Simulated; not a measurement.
# Th: one cell under several functionals

How much do pressure and electronic structure of Th hang on the functional? The cell is held and solved under LDA, PBEsol, r²SCAN. Some runs scale the volume too.

Computed with an electronic-structure code (DFT, scalar-relativistic, functionals as named in each step, unless a step's input says otherwise).

### 1 The starting structure

Symmetry: Im-3m, No. 229, cubic system. Conventional cell: a = 4.110 Å, b = 4.110 Å, c = 4.110 Å, α = 90.00°, β = 90.00°, γ = 90.00°. Around Th (site symmetry m-3m) lie 8 Th at 3.56 Å.

As a file:

```
CELL_PARAMETERS angstrom
-2.05500 2.05500 2.05500
2.05500 -2.05500 2.05500
2.05500 2.05500 -2.05500
ATOMIC_POSITIONS crystal
Th 0.00000 0.00000 0.00000
```

### 2 LDA, LAPW

input.yaml

```yaml
crystal:
  lattice:
    - [-2.055, 2.055, 2.055]
    - [2.055, -2.055, 2.055]
    - [2.055, 2.055, -2.055]
  atoms:
    - { symbol: Th, position: [0.0, 0.0, 0.0] }
kpoints:
  mp_grid: { grid: [14, 14, 14] }
  band_path:
    path:
      - [0.0, 0.0, 0.0]
      - [0.5, -0.5, 0.5]
      - [0.0, 0.0, 0.5]
      - [0.0, 0.0, 0.0]
      - [0.25, 0.25, 0.25]
      - [0.5, -0.5, 0.5]
      - [0.25, 0.25, 0.25]
      - [0.0, 0.0, 0.5]
    npoints: 5
scf:
  occupations: { method: fermi_dirac, width: 0.03 }
hamiltonian:
  xc: lda
  pseudopotentials: { kind: all_electron, lapw: { basis_error: 0.001 } }
output:
  forces: true
  stress: true
  eigenvalues: true
```

On the command line:

```sh
> dft run input.yaml --threads 1 --pin off --max-ram 2048MiB --backend cpu --events-out ev --progress --plain --runs-dir out
```

Log, cut to the lines that bear on the results:

```text
LAPW: plane waves up to 5.871 Å⁻¹, error target 1.0e-3 eV per atom; small_component_spin mean_spin; Th in spheres of 1.780 Å, 28 of its electrons in bands, Dirac shells []
[...]
Pseudopotentials: kind: all_electron
Pseudopotential: Th, LAPW, valence charge 28, Koelling and Harmon's equation, gaussian nucleus
Functional definition: SPW92
[...]
Crystal: 1 atoms, lattice volume = 34.713 Å³
Basis set: ecut = 131.31002823125863 eV, 135 PW (Γ), exchange–correlation at level 2
Bands: 18, of which v1, the nominal top of the filled ones, is band 14 counted from 1 (13 counted from 0)
Symmetry: 48 space group operations
Space group: Im-3m (ITA 229), of the structure as read, at distance tolerance 3.3e-5 Å
k-points: 104 of 2744
[...]
SCF iter   1: F=—  HF=-718941.467807 eV  |F-HF|=—  |Δ(HF+E_count)|=         —  Δρ=4.26e-3  dr2=6.43e-3  ethr=2.28e-5  ⟨swp⟩=3.8  Hψ=13318  notcnv=0
[...]
SCF iter   7: F=-718941.466493 eV  HF=-718941.466493 eV  |F-HF|=5.18e-8  |Δ(HF+E_count)|=   2.93e-7  Δρ=1.15e-5  dr2=4.19e-8  ethr=4.21e-9  ⟨swp⟩=2.0  Hψ=6056  notcnv=0
[...]
NSCF: frozen V_eff on 36 k-points
SCF converged after 7 iterations
Free energy (F): -718941.466493 eV
[...]
E sigma→0 (E₀):  -718941.462859 eV
Entropy (-TS):   -0.007268 eV (-7.268 meV/atom)
Fermi energy:    19.084446 eV
[...]
--- Forces (eV/Å), atoms counted from 1 ---
  atom   1  Th    -0.00000000     0.00000000    -0.00000000
[...]
--- Stress (GPa, compression-positive) ---
       -7.454539       0.000000      -0.000000
        0.000000      -7.454539      -0.000000
       -0.000000      -0.000000      -7.454539
  P = ⅓ Tr σ = -7.4545 GPa (-74.545 kbar)
--- Band table (eV; the first three rows and the last of 104) ---
  k-point 0: bands = ["-164.2896", "-164.2896", "-164.2896", "-64.9588", "-64.9588", "-64.9517", "-64.9517", "-64.9517", "-20.6647", "2.5091", "2.5091", "2.5091", "14.4344", "20.1625", "20.1625", "20.1625", "20.3490", "20.3490"]
[...]
```

It took 3.5 s on 1 thread of AMD EPYC 9R45 (Zen 5), shared host; peak memory 0.33 GiB.

Read from it: pressure -7.45 GPa; no gap.

### 3 LDA, PAW

input.yaml, as its differences from that of step 2:

```diff
@@ -24,3 +24,3 @@
   xc: lda
-  pseudopotentials: { kind: all_electron, lapw: { basis_error: 0.001 } }
+  pseudopotentials: { kind: paw }
 output:
@@ -29 +29,6 @@
   eigenvalues: true
+  efg: { contact_densities: true }
+  write_density: true
+  write_potential: true
+  elf: true
+  volumetric_format: npy
```

On the command line:

```sh
> dft run input.yaml --threads 1 --pin off --max-ram 2048MiB --backend cpu --events-out ev --progress --plain --runs-dir out
```

Log, cut to the lines that bear on the results:

```text
Th: output.efg is read without spin–orbit coupling, which moves field gradients at and beside such atoms by some per cent and up to a factor of two; PAW files take it under magnetization.noncollinear and magnetization.spin_orbit
[...]
Pseudopotentials: kind: paw
Pseudopotential: Th, paw, valence charge 12, recommended cutoff 420 eV (normal)
Functional definition: SPW92
[...]
Crystal: 1 atoms, lattice volume = 34.713 Å³
Basis set: ecut = 420 eV, 675 PW (Γ)
Bands: 10, of which v1, the nominal top of the filled ones, is band 6 counted from 1 (5 counted from 0)
Symmetry: 48 space group operations
Space group: Im-3m (ITA 229), of the structure as read, at distance tolerance 3.3e-5 Å
k-points: 104 of 2744
[...]
SCF iter   1: F=—  HF=-12872.091925 eV  |F-HF|=—  |Δ(HF+E_count)|=         —  Δρ=3.38e-3  dr2=2.24e-3  ethr=1.77e-3  ⟨swp⟩=4.3  Hψ=5495  notcnv=0
[...]
NSCF: frozen V_eff on 36 k-points
SCF converged after 6 iterations
Free energy (F): -12872.091783 eV
[...]
E sigma→0 (E₀):  -12872.088136 eV
Entropy (-TS):   -0.007295 eV (-7.295 meV/atom)
Fermi energy:    14.093360 eV
[...]
--- Forces (eV/Å), atoms counted from 1 ---
  atom   1  Th    -0.00000000    -0.00000000    -0.00000000
[...]
--- Stress (GPa, compression-positive) ---
       -7.518863      -0.000000      -0.000000
       -0.000000      -7.518863      -0.000000
       -0.000000      -0.000000      -7.518863
  P = ⅓ Tr σ = -7.5189 GPa (-75.189 kbar)
--- PAW observables at the nuclei: V_zz in 10²¹ V/m², potentials from the cell's mean, atoms counted from 1 ---
  atom   1  Th V_zz =    -0.000000   η = 0.0000   by run symmetry: forbidden
            electrostatic potential = -20420.700898 V   contact ρ = 30952738.748957 e/Å³
--- Band table (eV; the first three rows and the last of 104) ---
  k-point 0: bands = ["-25.6715", "-2.4859", "-2.4859", "-2.4859", "9.4449", "15.1612", "15.1612", "15.1612", "15.3625", "15.3625"]
[...]
```

Run time: 2.5 s. Hardware: 1 thread of AMD EPYC 9R45 (Zen 5), shared host; peak memory 0.46 GiB.

This run gives: pressure -7.52 GPa; no gap.

### 4 PBEsol, LAPW

input.yaml, as its differences from that of step 3:

```diff
@@ -23,4 +23,4 @@
 hamiltonian:
-  xc: lda
-  pseudopotentials: { kind: paw }
+  xc: pbesol
+  pseudopotentials: { kind: all_electron, lapw: { basis_error: 0.001 } }
 output:
@@ -29,6 +29 @@
   eigenvalues: true
-  efg: { contact_densities: true }
-  write_density: true
-  write_potential: true
-  elf: true
-  volumetric_format: npy
```

On the command line:

```sh
> dft run input.yaml --threads 1 --pin off --max-ram 2048MiB --backend cpu --events-out ev --progress --plain --runs-dir out
```

Log, cut to the lines that bear on the results:

```text
LAPW: plane waves up to 5.873 Å⁻¹, error target 1.0e-3 eV per atom; small_component_spin mean_spin; Th in spheres of 1.780 Å, 28 of its electrons in bands, Dirac shells []
[...]
Pseudopotentials: kind: all_electron
Pseudopotential: Th, LAPW, valence charge 28, Koelling and Harmon's equation, gaussian nucleus
Functional definition: PBEsol
[...]
Crystal: 1 atoms, lattice volume = 34.713 Å³
Basis set: ecut = 131.39548488172858 eV, 135 PW (Γ), exchange–correlation at level 2
Bands: 18, of which v1, the nominal top of the filled ones, is band 14 counted from 1 (13 counted from 0)
Symmetry: 48 space group operations
Space group: Im-3m (ITA 229), of the structure as read, at distance tolerance 3.3e-5 Å
k-points: 104 of 2744
[...]
SCF iter   1: F=—  HF=-719125.051872 eV  |F-HF|=—  |Δ(HF+E_count)|=         —  Δρ=4.75e-3  dr2=8.23e-3  ethr=2.93e-5  ⟨swp⟩=3.7  Hψ=13234  notcnv=0
[...]
SCF iter   7: F=-719125.050243 eV  HF=-719125.050243 eV  |F-HF|=9.09e-8  |Δ(HF+E_count)|=   1.23e-8  Δρ=6.85e-6  dr2=1.42e-8  ethr=3.04e-9  ⟨swp⟩=2.0  Hψ=6056  notcnv=0
[...]
NSCF: frozen V_eff on 36 k-points
SCF converged after 7 iterations
Free energy (F): -719125.050243 eV
[...]
E sigma→0 (E₀):  -719125.046685 eV
Entropy (-TS):   -0.007116 eV (-7.116 meV/atom)
Fermi energy:    19.185613 eV
[...]
--- Forces (eV/Å), atoms counted from 1 ---
  atom   1  Th    -0.00000000     0.00000000     0.00000000
[...]
--- Stress (GPa, compression-positive) ---
       -6.133906       0.000000      -0.000000
        0.000000      -6.133906      -0.000000
       -0.000000      -0.000000      -6.133906
  P = ⅓ Tr σ = -6.1339 GPa (-61.339 kbar)
--- Band table (eV; the first three rows and the last of 104) ---
  k-point 0: bands = ["-164.2604", "-164.2604", "-164.2604", "-64.8820", "-64.8820", "-64.8752", "-64.8752", "-64.8752", "-20.4514", "2.6552", "2.6552", "2.6552", "14.5272", "20.2950", "20.2950", "20.2950", "20.4646", "20.4646"]
[...]
```

Wall time 3.6 s (1 thread of AMD EPYC 9R45 (Zen 5), shared host); peak memory 0.33 GiB.

In short: pressure -6.13 GPa; no gap.

### 5 PBEsol, PAW

input.yaml, as its differences from that of step 4:

```diff
@@ -24,3 +24,3 @@
   xc: pbesol
-  pseudopotentials: { kind: all_electron, lapw: { basis_error: 0.001 } }
+  pseudopotentials: { kind: paw }
 output:
@@ -29 +29,2 @@
   eigenvalues: true
+  efg: { contact_densities: true }
```

On the command line:

```sh
> dft run input.yaml --threads 1 --pin off --max-ram 2048MiB --backend cpu --events-out ev --progress --plain --runs-dir out
```

Log, cut to the lines that bear on the results:

```text
Th: output.efg is read without spin–orbit coupling, which moves field gradients at and beside such atoms by some per cent and up to a factor of two; PAW files take it under magnetization.noncollinear and magnetization.spin_orbit
[...]
Pseudopotentials: kind: paw
Pseudopotential: Th, paw, valence charge 12, recommended cutoff 420 eV (normal)
Functional definition: PBEsol
[...]
Crystal: 1 atoms, lattice volume = 34.713 Å³
Basis set: ecut = 420 eV, 675 PW (Γ), exchange–correlation on 48×48×48 points (8 copies of the dense FFT grid, shifted against one another)
Bands: 10, of which v1, the nominal top of the filled ones, is band 6 counted from 1 (5 counted from 0)
Symmetry: 48 space group operations
Space group: Im-3m (ITA 229), of the structure as read, at distance tolerance 3.3e-5 Å
k-points: 104 of 2744
[...]
NSCF: frozen V_eff on 36 k-points
SCF converged after 6 iterations
Free energy (F): -13055.885887 eV
[...]
E sigma→0 (E₀):  -13055.882315 eV
Entropy (-TS):   -0.007142 eV (-7.142 meV/atom)
Fermi energy:    14.196202 eV
[...]
--- Forces (eV/Å), atoms counted from 1 ---
  atom   1  Th    -0.00000000     0.00000000    -0.00000000
[...]
--- Stress (GPa, compression-positive) ---
       -6.196523      -0.000000      -0.000000
       -0.000000      -6.196523      -0.000000
        0.000000       0.000000      -6.196523
  P = ⅓ Tr σ = -6.1965 GPa (-61.965 kbar)
--- PAW observables at the nuclei: V_zz in 10²¹ V/m², potentials from the cell's mean, atoms counted from 1 ---
  atom   1  Th V_zz =    -0.000000   η = 0.0000   by run symmetry: forbidden
            electrostatic potential = -20420.401317 V   contact ρ = 31035622.094998 e/Å³
--- Band table (eV; the first three rows and the last of 104) ---
  k-point 0: bands = ["-25.4544", "-2.3384", "-2.3384", "-2.3384", "9.5397", "15.2949", "15.2949", "15.2949", "15.4799", "15.4799"]
[...]
```

It took 2.4 s on 1 thread of AMD EPYC 9R45 (Zen 5), shared host; peak memory 0.47 GiB.

In short: pressure -6.20 GPa; no gap.

### 6 PBEsol, LAPW, volume × 1.04

input.yaml

```yaml
crystal:
  lattice:
    - [-2.0820425748, 2.0820425748, 2.0820425748]
    - [2.0820425748, -2.0820425748, 2.0820425748]
    - [2.0820425748, 2.0820425748, -2.0820425748]
  atoms:
    - { symbol: Th, position: [0.0, 0.0, 0.0] }
kpoints:
  mp_grid: { grid: [14, 14, 14] }
scf:
  occupations: { method: fermi_dirac, width: 0.03 }
hamiltonian:
  xc: pbesol
  pseudopotentials: { kind: all_electron, lapw: { basis_error: 0.001 } }
output:
  forces: true
  stress: true
  eigenvalues: true
```

On the command line:

```sh
> dft run input.yaml --threads 1 --pin off --max-ram 2048MiB --backend cpu --events-out ev --progress --plain --runs-dir out
```

Log, cut to the lines that bear on the results:

```text
LAPW: plane waves up to 5.792 Å⁻¹, error target 1.0e-3 eV per atom; small_component_spin mean_spin; Th in spheres of 1.803 Å, 28 of its electrons in bands, Dirac shells []
[...]
Pseudopotentials: kind: all_electron
Pseudopotential: Th, LAPW, valence charge 28, Koelling and Harmon's equation, gaussian nucleus
Functional definition: PBEsol
[...]
Crystal: 1 atoms, lattice volume = 36.102 Å³
Basis set: ecut = 127.82894694300411 eV, 135 PW (Γ), exchange–correlation at level 2
Bands: 18, of which v1, the nominal top of the filled ones, is band 14 counted from 1 (13 counted from 0)
Symmetry: 48 space group operations
Space group: Im-3m (ITA 229), of the structure as read, at distance tolerance 3.3e-5 Å
k-points: 104 of 2744
[...]
SCF iter   1: F=—  HF=-719124.992129 eV  |F-HF|=—  |Δ(HF+E_count)|=         —  Δρ=4.97e-3  dr2=9.83e-3  ethr=3.50e-5  ⟨swp⟩=3.7  Hψ=13218  notcnv=0
[...]
SCF iter   7: F=-719124.990633 eV  HF=-719124.990633 eV  |F-HF|=2.62e-8  |Δ(HF+E_count)|=   4.41e-8  Δρ=6.64e-6  dr2=1.42e-8  ethr=4.41e-9  ⟨swp⟩=2.0  Hψ=6059  notcnv=0
[...]
SCF converged after 7 iterations
Free energy (F): -719124.990633 eV
[...]
E sigma→0 (E₀):  -719124.987545 eV
Entropy (-TS):   -0.006176 eV (-6.176 meV/atom)
Fermi energy:    18.370350 eV
[...]
--- Forces (eV/Å), atoms counted from 1 ---
  atom   1  Th    -0.00000000     0.00000000     0.00000000
[...]
--- Stress (GPa, compression-positive) ---
       -7.600259      -0.000000       0.000000
       -0.000000      -7.600259       0.000000
        0.000000       0.000000      -7.600259
  P = ⅓ Tr σ = -7.6003 GPa (-76.003 kbar)
--- Band table (eV; the first three rows and the last of 104) ---
  k-point 0: bands = ["-165.2096", "-165.2096", "-165.2096", "-65.8275", "-65.8275", "-65.8203", "-65.8203", "-65.8203", "-21.3413", "1.6858", "1.6858", "1.6858", "13.7482", "19.4806", "19.4806", "19.4806", "19.6192", "19.6192"]
[...]
```

Run time: 3 s. Hardware: 1 thread of AMD EPYC 9R45 (Zen 5), shared host; peak memory 0.32 GiB.

In short: pressure -7.60 GPa; no gap.

(Continued in part 2 of 2.)
